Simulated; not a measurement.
# ZnB4: what a guessed cell relaxes into, part 3 of 3

Where does this trial cell of ZnB4 go when cell and atoms are let free?

DFT PBE, scalar-relativistic, plane waves, PAW. Earlier steps stand in the parts before.

### Step 4. Full relaxation

The end of the coarse run is made exact in the group found at a tolerance of 0.06 Å and reduced to its primitive cell.

Input file input.yaml:

```yaml
crystal:
  lattice:
    - [-2.2857911836, 2.2857911836, 2.2857911836]
    - [2.2857911836, -2.2857911836, 2.2857911836]
    - [2.2857911836, 2.2857911836, -2.2857911836]
  atoms:
    - { symbol: Zn, position: [0.0, 0.0, 0.0] }
    - { symbol: B, position: [0.0, 0.5, 0.0] }
    - { symbol: B, position: [0.5, 0.5, 0.5] }
    - { symbol: B, position: [0.0, 0.0, 0.5] }
    - { symbol: B, position: [0.5, 0.0, 0.0] }
basis:
  ecutwfc: 420
kpoints:
  mp_grid: { grid: [12, 12, 12] }
hamiltonian:
  xc: pbe
scf:
  occupations: { method: gaussian, width: 0.1 }
output:
  forces: true
  stress: true
  eigenvalues: true
relax:
  adjacent_minimum: "off"
  f_tol: 0.01
  max_steps: 80
  cell: { stress_tol: 0.05 }
```

Run with:

```
$ dft run input.yaml --threads 1 --pin off --max-ram 2560MiB --backend cpu --events-out ev --progress --plain --runs-dir out
```

Log:

```text
Warning: RAYON_NUM_THREADS=1 ignored (pool sized by the plan → 1); use --threads N
Engine: dft, aarch64-unknown-linux-gnu
Pseudopotentials: kind: paw
Pseudopotential: Zn, paw, valence charge 12, recommended cutoff 420 eV (normal), Zn.paw
Pseudopotential: B, paw, valence charge 3, recommended cutoff 420 eV (normal), B.paw
Functional definition: PBE
  parameter kappa = 0.804
  parameter beta = 0.06672455060314922
  exchange = pbe_x(kappa = kappa, mu = beta*pi^2/3)
  correlation = pbe_c(beta = beta)
Crystal: 5 atoms, lattice volume = 47.772 Å³
Basis set: ecut = 420 eV, 959 PW (Γ), exchange–correlation on 54×54×54 points (8 copies of the dense FFT grid, shifted against one another)
Bands: 17, of which v1, the nominal top of the filled ones, is band 12 counted from 1 (11 counted from 0)
Symmetry: 48 space group operations
Space group: Im-3m (ITA 229), of the structure as read, at distance tolerance 3.6e-5 Å
k-points: 72 of 1728
Non-local potential: Zn, projectors of the file, l = 0: 2, l = 1: 2, l = 2: 3, l = 3: 1
Non-local potential: B, projectors of the file, l = 0: 2, l = 1: 2, l = 2: 1
PAW form: soft (Blöchl's): semilocal exchange-correlation on the pseudo side does not see the compensation charge
PAW one-centre angular grid: Zn, 590 points (default); XC on 64 Gauss nodes
PAW one-centre angular grid: B, 110 points (default); XC on 64 Gauss nodes
Initial density: superposition of atomic densities (neutral atoms: chi_scale 0, normalization atom), corrected by the library's trained network
Initial wavefunctions: pseudopotential atomic-orbital guess
Functional: x = pbe(κ = 0.804, μ = 0.2195149727645171), c = pbe(β = 0.06672455060314922)
SCF iter   1: F=—  HF=-3933.654053 eV  |F-HF|=—  |Δ(HF+E_count)|=         —  Δρ=8.37e-3  dr2=2.40e-2  ethr=1.77e-3  ⟨swp⟩=5.1  Hψ=6090  notcnv=0
preconditioner: auto → Kerker (q_TF=auto, 2.433 Å⁻¹)  [metal: Δε(μ)=0.006 eV  Ē_g=10.565 eV  σ=0.100 eV  W_gap=0.03  n_scr=12 (ndim 8)  ℏωp=26.3 eV  f_vac=0.000  D(μ)=1.16/eV (n_scr^D=12)]
SCF iter   2: F=—  HF=-3933.649909 eV  |F-HF|=—  |Δ(HF+E_count)|=   4.14e-3  Δρ=3.65e-3  dr2=4.48e-3  ethr=9.99e-5  ⟨swp⟩=2.0  Hψ=2852  notcnv=0  defer=18
SCF iter   3: F=—  HF=-3933.648447 eV  |F-HF|=—  |Δ(HF+E_count)|=   1.46e-3  Δρ=2.58e-3  dr2=2.72e-3  ethr=1.87e-5  ⟨swp⟩=2.1  Hψ=1936  notcnv=0  defer=20
SCF iter   4: F=—  HF=-3933.647857 eV  |F-HF|=—  |Δ(HF+E_count)|=   5.90e-4  Δρ=8.23e-4  dr2=2.78e-4  ethr=1.13e-5  ⟨swp⟩=2.5  Hψ=1892  notcnv=0  defer=18
SCF iter   5: F=—  HF=-3933.647837 eV  |F-HF|=—  |Δ(HF+E_count)|=   1.95e-5  Δρ=1.18e-4  dr2=5.96e-6  ethr=1.16e-6  ⟨swp⟩=2.6  Hψ=1981  notcnv=0  defer=19
SCF iter   6: F=—  HF=-3933.647819 eV  |F-HF|=—  |Δ(HF+E_count)|=   1.88e-5  Δρ=5.52e-5  dr2=1.15e-6  ethr=2.48e-8  ⟨swp⟩=2.8  Hψ=2189  notcnv=0  defer=19
SCF iter   7: F=-3933.647819 eV  HF=-3933.647819 eV  |F-HF|=6.98e-9  |Δ(HF+E_count)|=   4.40e-7  Δρ=8.38e-6  dr2=2.72e-8  ethr=4.17e-10  ⟨swp⟩=4.9  Hψ=5551  notcnv=0
SCF 1 converged in 7 iterations: F = -3933.647819 eV  dr2 = 2.72e-8
relax step   1: F+E_penalty+E_count = -3933.64781904 eV  Δ(F+E_penalty+E_count) = +0.000e0 eV  max|allowed force component| = 1.594e-30 eV/Å  Δτ_max = 0.0000 Å  P = -0.399 GPa  Ω = 47.772 Å³  (7 SCF iters, dr2 threshold 1.00e-7 eV, accepted)
Crystal: 5 atoms, lattice volume = 47.714 Å³
Initial density: handed on by an earlier stage of this run
Initial wavefunctions: those handed on with the density
iter 1 solved again at ethr=1.27e-7 eV; its pass at ethr=3.10e-3 eV (dr2=3.05e-5 eV) is discarded
SCF iter   1: F=—  HF=-3933.648069 eV  |F-HF|=—  |Δ(HF+E_count)|=         —  Δρ=2.88e-4  dr2=2.89e-5  ethr=1.27e-7  ⟨swp⟩=1.1  Hψ=6408  notcnv=0
preconditioner: auto → Kerker (q_TF=auto, 2.433 Å⁻¹)  [metal: Δε(μ)=0.007 eV  Ē_g=10.500 eV  σ=0.100 eV  W_gap=0.04  n_scr=12 (ndim 8)  ℏωp=26.3 eV  f_vac=0.000  D(μ)=1.17/eV (n_scr^D=12)]
SCF iter   2: F=—  HF=-3933.648038 eV  |F-HF|=—  |Δ(HF+E_count)|=   3.05e-5  Δρ=7.82e-5  dr2=1.22e-6  ethr=1.20e-7  ⟨swp⟩=2.5  Hψ=2069  notcnv=0
SCF iter   3: F=—  HF=-3933.648037 eV  |F-HF|=—  |Δ(HF+E_count)|=   1.96e-6  Δρ=6.20e-5  dr2=1.76e-6  ethr=1.66e-9  ⟨swp⟩=6.0  Hψ=5822  notcnv=0
SCF iter   4: F=-3933.648036 eV  HF=-3933.648036 eV  |F-HF|=5.00e-8  |Δ(HF+E_count)|=   4.94e-7  Δρ=1.82e-5  dr2=1.51e-7  ethr=1.66e-9  ⟨swp⟩=2.8  Hψ=4800  notcnv=0
SCF 2 converged in 4 iterations: F = -3933.648036 eV  dr2 = 1.51e-7
relax step   2: F+E_penalty+E_count = -3933.64803598 eV  Δ(F+E_penalty+E_count) = -2.169e-4 eV  max|allowed force component| = 2.448e-29 eV/Å  Δτ_max = 0.0000 Å  P = -0.230 GPa  Ω = 47.714 Å³  energy of the carried Pulay correction = +1.035e-4 eV  (4 SCF iters, dr2 threshold 3.98e-7 eV, accepted)
Crystal: 5 atoms, lattice volume = 47.635 Å³
iter 1 solved again at ethr=2.43e-7 eV; its pass at ethr=3.10e-3 eV (dr2=5.83e-5 eV) is discarded
SCF iter   1: F=—  HF=-3933.648272 eV  |F-HF|=—  |Δ(HF+E_count)|=         —  Δρ=3.92e-4  dr2=5.53e-5  ethr=2.43e-7  ⟨swp⟩=1.1  Hψ=6411  notcnv=0
preconditioner: auto → Kerker (q_TF=auto, 2.434 Å⁻¹)  [metal: Δε(μ)=0.022 eV  Ē_g=10.513 eV  σ=0.100 eV  W_gap=0.12  n_scr=12 (ndim 8)  ℏωp=26.4 eV  f_vac=0.000  D(μ)=1.17/eV (n_scr^D=12)]
SCF iter   2: F=—  HF=-3933.648236 eV  |F-HF|=—  |Δ(HF+E_count)|=   3.60e-5  Δρ=1.19e-4  dr2=3.09e-6  ethr=2.30e-7  ⟨swp⟩=2.5  Hψ=2092  notcnv=0
SCF iter   3: F=—  HF=-3933.648232 eV  |F-HF|=—  |Δ(HF+E_count)|=   3.62e-6  Δρ=8.54e-5  dr2=3.46e-6  ethr=1.29e-8  ⟨swp⟩=2.0  Hψ=2025  notcnv=0
SCF iter   4: F=—  HF=-3933.648231 eV  |F-HF|=—  |Δ(HF+E_count)|=   7.86e-7  Δρ=2.87e-5  dr2=3.49e-7  ethr=1.29e-8  ⟨swp⟩=2.8  Hψ=2013  notcnv=0
SCF iter   5: F=-3933.648231 eV  HF=-3933.648231 eV  |F-HF|=9.96e-9  |Δ(HF+E_count)|=   7.68e-8  Δρ=9.65e-6  dr2=4.90e-8  ethr=5.51e-10  ⟨swp⟩=4.1  Hψ=4223  notcnv=0
SCF 3 converged in 5 iterations: F = -3933.648231 eV  dr2 = 4.90e-8
relax step   3: F+E_penalty+E_count = -3933.64823140 eV  Δ(F+E_penalty+E_count) = -1.954e-4 eV  max|allowed force component| = 1.212e-29 eV/Å  Δτ_max = 0.0000 Å  P = +0.004 GPa  Ω = 47.635 Å³  energy of the carried Pulay correction = +2.441e-4 eV  (5 SCF iters, dr2 threshold 1.32e-7 eV, accepted)
Initial wavefunctions: pseudopotential atomic-orbital guess (no wavefunctions were taken with the density)
iter 1 solved again at ethr=6.81e-8 eV; its pass at ethr=3.10e-3 eV (dr2=1.64e-5 eV) is discarded
SCF iter   1: F=—  HF=-3933.648046 eV  |F-HF|=—  |Δ(HF+E_count)|=         —  Δρ=1.25e-5  dr2=5.65e-8  ethr=6.81e-8  ⟨swp⟩=3.1  Hψ=9397  notcnv=0
preconditioner: auto → Kerker (q_TF=auto, 2.434 Å⁻¹)  [metal: Δε(μ)=0.022 eV  Ē_g=10.517 eV  σ=0.100 eV  W_gap=0.12  n_scr=12 (ndim 8)  ℏωp=26.4 eV  f_vac=0.000  D(μ)=1.17/eV (n_scr^D=12)]
SCF iter   2: F=—  HF=-3933.648022 eV  |F-HF|=—  |Δ(HF+E_count)|=   2.43e-5  Δρ=7.85e-6  dr2=2.50e-8  ethr=2.35e-10  ⟨swp⟩=2.1  Hψ=1996  notcnv=0
SCF iter   3: F=—  HF=-3933.648022 eV  |F-HF|=—  |Δ(HF+E_count)|=   8.90e-9  Δρ=6.80e-6  dr2=1.39e-8  ethr=1.04e-10  ⟨swp⟩=2.6  Hψ=2262  notcnv=0
SCF iter   4: F=—  HF=-3933.648022 eV  |F-HF|=—  |Δ(HF+E_count)|=   3.57e-9  Δρ=1.48e-6  dr2=1.35e-9  ethr=5.81e-11  ⟨swp⟩=2.3  Hψ=1849  notcnv=0
SCF iter   5: F=—  HF=-3933.648022 eV  |F-HF|=—  |Δ(HF+E_count)|=  3.09e-10  Δρ=4.50e-7  dr2=6.12e-11  ethr=5.64e-12  ⟨swp⟩=2.5  Hψ=2068  notcnv=0
SCF iter   6: F=-3933.648022 eV  HF=-3933.648022 eV  |F-HF|=9.09e-13  |Δ(HF+E_count)|=  4.00e-11  Δρ=1.16e-7  dr2=3.25e-12  ethr=1.00e-12  ⟨swp⟩=4.0  Hψ=4089  notcnv=0
SCF 4 converged in 6 iterations: F = -3933.648022 eV  dr2 = 3.25e-12
relax step   4: F+E_penalty+E_count = -3933.64802175 eV  Δ(F+E_penalty+E_count) = +2.097e-4 eV  max|allowed force component| = 3.459e-30 eV/Å  Δτ_max = 0.0000 Å  P = +0.000 GPa  Ω = 47.635 Å³  stress off target by 8.49e-5 GPa  SCF on the basis re-selected at this cell (its energy is not comparable with the rows above)  (6 SCF iters)
basis re-selected at this cell: Δ(F+E_penalty+E_count) = +2.097e-4 eV, ΔP = -0.004 GPa vs the last step (what re-selecting the basis moved, of the pressure what is left beyond the Pulay correction that the steps carried, after the strain that the cell walked since its last selection, with what the two solves' SCF thresholds leave and, on support functions, any second-order correction that the steps lacked; it is no measure of the basis error at this ecutwfc). This SCF's stress stands 8.49e-5 GPa from its target on what of the cell is left free (relax.cell.stress_tol is 5.00e-2 GPa) and its largest allowed force component is 3.46e-30 eV/Å (relax.f_tol is 1.00e-2 eV/Å): within both
SCF converged after 6 iterations
Free energy (F): -3933.648022 eV
Harris-Foulkes:  -3933.648022 eV  (|F-HF|=9.09e-13)
Internal energy: -3933.642187 eV  (E = F + TS)
E sigma→0 (E₀):  -3933.645105 eV
Entropy (-TS):   -0.005834 eV (-1.167 meV/atom)
Fermi energy:    9.264830 eV
--- Per-component energies (eV) ---
  E_band       = 49.945864
  E_kinetic    = 304.993337
  E_local      = -2013.971070  (includes V_loc(G=0)·N_el)
  E_nonlocal   = 649.053947
  E_hartree    = 846.150793
  E_xc         = -262.912270
  E_vxc        = -201.096353  (∫ρ·V_xc dr)
  E_paw        = -2126.757117  (= ΣΔE_a)
  E_vpaw       = -381.335352  (= ΣTr[D̂ρ^β])
  E_aug_tail   = -0.000300  (compensation charges beyond the density's cutoff)
  E_ewald      = -1330.199507
  E_smearing   = -0.005834  (= −TS)
  E_closure    = 0.000000  (closes the sum)
  Σ components = -3933.648022   (vs F -3933.648022, Δ=0.00e0)
--- Forces (eV/Å), atoms counted from 1 ---
  atom   1  Zn     0.00000000    -0.00000000     0.00000000
  atom   2  B      0.00000000    -0.00000000    -0.00000000
  atom   3  B      0.00000000    -0.00000000    -0.00000000
  atom   4  B      0.00000000    -0.00000000    -0.00000000
  atom   5  B      0.00000000    -0.00000000    -0.00000000
  max |Σ_I F_I| component: 5.71e-30 eV/Å
--- Stress (GPa, compression-positive) ---
        0.000085      -0.000000      -0.000000
       -0.000000       0.000085      -0.000000
       -0.000000       0.000000       0.000085
  P = ⅓ Tr σ = 0.0001 GPa (0.001 kbar)
--- Band table (eV; the first three rows and the last of 72) ---
  k-point 0: bands = ["-4.4885", "-0.6123", "-0.6123", "-0.6123", "0.1184", "0.1184", "4.8780", "4.8780", "4.8780", "7.2706", "7.2706", "7.2706", "8.8845", "8.8845", "8.8845", "13.3655", "15.8629"]
  k-point 1: bands = ["-4.4057", "-0.6271", "-0.6220", "-0.6046", "0.1067", "0.1123", "4.4856", "4.7277", "4.8914", "6.9831", "7.0851", "7.2910", "9.1466", "9.2083", "9.3360", "13.6771", "15.6051"]
  k-point 2: bands = ["-4.1590", "-0.6671", "-0.6505", "-0.5828", "0.0772", "0.0962", "3.4962", "4.3762", "4.9112", "6.6464", "6.7523", "7.3916", "9.8308", "9.9446", "10.0350", "14.5127", "14.6692"]
  k-point 71: bands = ["-0.5504", "-0.5504", "-0.5504", "-0.4356", "-0.4356", "-0.0276", "1.3248", "1.3248", "1.3248", "4.4606", "4.4606", "10.7298", "10.7298", "10.7298", "14.0011", "18.3416", "18.3416"]
--- Relaxed structure (3 steps of the walk, 3 accepted, 1 SCFs on fresh bases) ---
  F+E_penalty+E_count = -3933.64802175 eV   max|allowed force component| = 3.459e-30 eV/Å   (the final SCF, on the basis selected at the relaxed cell)
  cell:  # Å, volume = 47.6349 Å³
    - [-2.2836085333212996, 2.2836085333212996, 2.2836085333212996]
    - [2.2836085333212996, -2.2836085333212996, 2.2836085333212996]
    - [2.2836085333212996, 2.2836085333212996, -2.2836085333212996]
  atoms:
    - { symbol: Zn, position: [-1.3027957427035966e-38, -2.468455086446039e-38, -7.062524283347993e-38] }
    - { symbol: B, position: [0.0, 0.5, 0.0] }
    - { symbol: B, position: [0.5, 0.5, 0.5] }
    - { symbol: B, position: [0.0, 0.0, 0.5] }
    - { symbol: B, position: [0.5, 0.0, 0.0] }
```

Wall time 12 s (1 thread of Arm Neoverse V2, shared host); peak memory 0.35 GiB.

Step by step:

```
step  E - E(step 1) (eV/cell)  largest force component (eV/Å)  pressure (GPa)  volume (Å³)
   1                   0.0000                          0.0000           -0.40        47.77
   2                  -0.0002                          0.0000           -0.23        47.71
   3                  -0.0004                          0.0000            0.00        47.63
   4                  -0.0002                          0.0000            0.00        47.63
```

Step 1 is the start. Step 4 repeats the geometry before it on a plane-wave basis chosen anew for that cell, so its energy need not be comparable with the rows above.

Lengths and angles in the start's conventional setting:

|  | before | after | change |
| --- | --- | --- | --- |
| a (Å) | 4.572 | 4.567 | -0.1 % |
| b (Å) | 4.572 | 4.567 | -0.1 % |
| c (Å) | 4.572 | 4.567 | -0.1 % |
| volume (Å³/atom) | 9.55 | 9.53 | -0.3 % |
| shortest distance (Å) | 1.980 | 1.978 | -0.1 % |
| space group (0.01 Å) | Im-3m | Im-3m | same |

The run keeps the 48 symmetry operations of the start, so it could not have lowered the symmetry.

### Step 5. The same system, input altered

Input file input.yaml:

```yaml
crystal:
  lattice:
    - [-4.31539465, 4.31539465, 4.31539465]
    - [4.31539465, -4.31539465, 4.31539465]
    - [4.31539465, 4.31539465, -4.31539465]
  atoms:
    - { symbol: Zn, position: [0.0, 0.0, 0.0] }
    - { symbol: B, position: [0.0, 0.5, 0.0] }
    - { symbol: B, position: [0.5, 0.5, 0.5] }
    - { symbol: B, position: [0.0, 0.0, 0.5] }
    - { symbol: B, position: [0.5, 0.0, 0.0] }
basis:
  ecutwfc: 420
kpoints:
  mp_grid: { grid: [12, 12, 12] }
hamiltonian:
  xc: pbe
scf:
  occupations: { method: gaussian, width: 0.1 }
  max_iter: 100
output:
  forces: true
  eigenvalues: true
  stress: true
```

Run with:

```
$ dft run input.yaml --threads 1 --pin off --max-ram 2560MiB --backend cpu --events-out ev --progress --plain --runs-dir out
```

Log (excerpt; [...] marks lines left out):

```text
Warning: RAYON_NUM_THREADS=1 ignored (pool sized by the plan → 1); use --threads N
[...]
[... 4 set-up lines as earlier in the session ...]
[...]
Crystal: 5 atoms, lattice volume = 321.456 Å³
[...]
  atom   5  B      0.00000000    -0.00000000    -0.00000000
[...]
--- Stress (GPa, compression-positive) ---
       -2.431447      -0.000000       0.000000
        0.000000      -2.431447      -0.000000
        0.000000       0.000000      -2.431447
  P = ⅓ Tr σ = -2.4314 GPa (-24.314 kbar)
--- Band table (eV; the first three rows and the last of 72) ---
  k-point 0: bands = ["-8.2696", "-8.2696", "-8.2696", "-8.2536", "-8.2536", "-7.8268", "-7.1846", "-7.1846", "-7.1846", "-3.5362", "-2.3223", "-2.3223", "-2.3223", "-1.9535", "-1.9535", "-1.9535", "-1.0185"]
[...]
```

It took 18 s on 1 thread of Arm Neoverse V2, shared host; peak memory 0.65 GiB.

### Step 6. Checking the result

The program finished normally. Convergence says nothing about whether the input makes sense.

A unit slip: numbers in bohr are taken as ångström. The shortest distance in the input is 3.74 Å, between atoms 1 (Zn) and 2 (B).

The cure: convert the lengths to the unit that the input reads.

| run | ending | energy change | pressure (GPa) | gap (eV) | force (eV/Å) | cycles | time |
| --- | --- | --- | --- | --- | --- | --- | --- |
| step 4 | converged | 0 | 0.0 | 0.00 | 0.00 | - | 12 s |
| altered | converged | +3.12 eV/atom | -2.4 | 0.00 | 0.00 | 8 | 18 s |

Changing the structure moves the energy by +3.12 eV/atom, and the pressure goes from 0.0 to -2.4 GPa.

### Step 7. Summary of results

The summary covers parts 1 to 3. Changes of volume or cell count from the first structure of part 1.

| quantity | value |
| --- | --- |
| symmetry at the end (tolerance 0.05 Å) | space group Im-3m (No. 229) |
| conventional cell | a = 4.567 Å, b = 4.567 Å, c = 4.567 Å, α = 90.00°, β = 90.00°, γ = 90.00° |
| volume | 9.53 Å³/atom |
| energy over the elements | +1.81 eV/atom |
| gap on the mesh | none (metal) |

**Reading.** The symmetry goes from space group I-43m (No. 217) to space group Im-3m (No. 229), and the volume per atom shrinks by 8.4 % from the first guess. The formation energy is positive, so the separate elements lie lower. No finished test with a distortion of lower symmetry is shown, so the end may be a saddle point. Where forces pass 15 eV/Å atoms stand far too close, the PAW spheres overlap strongly and those numbers are rough.
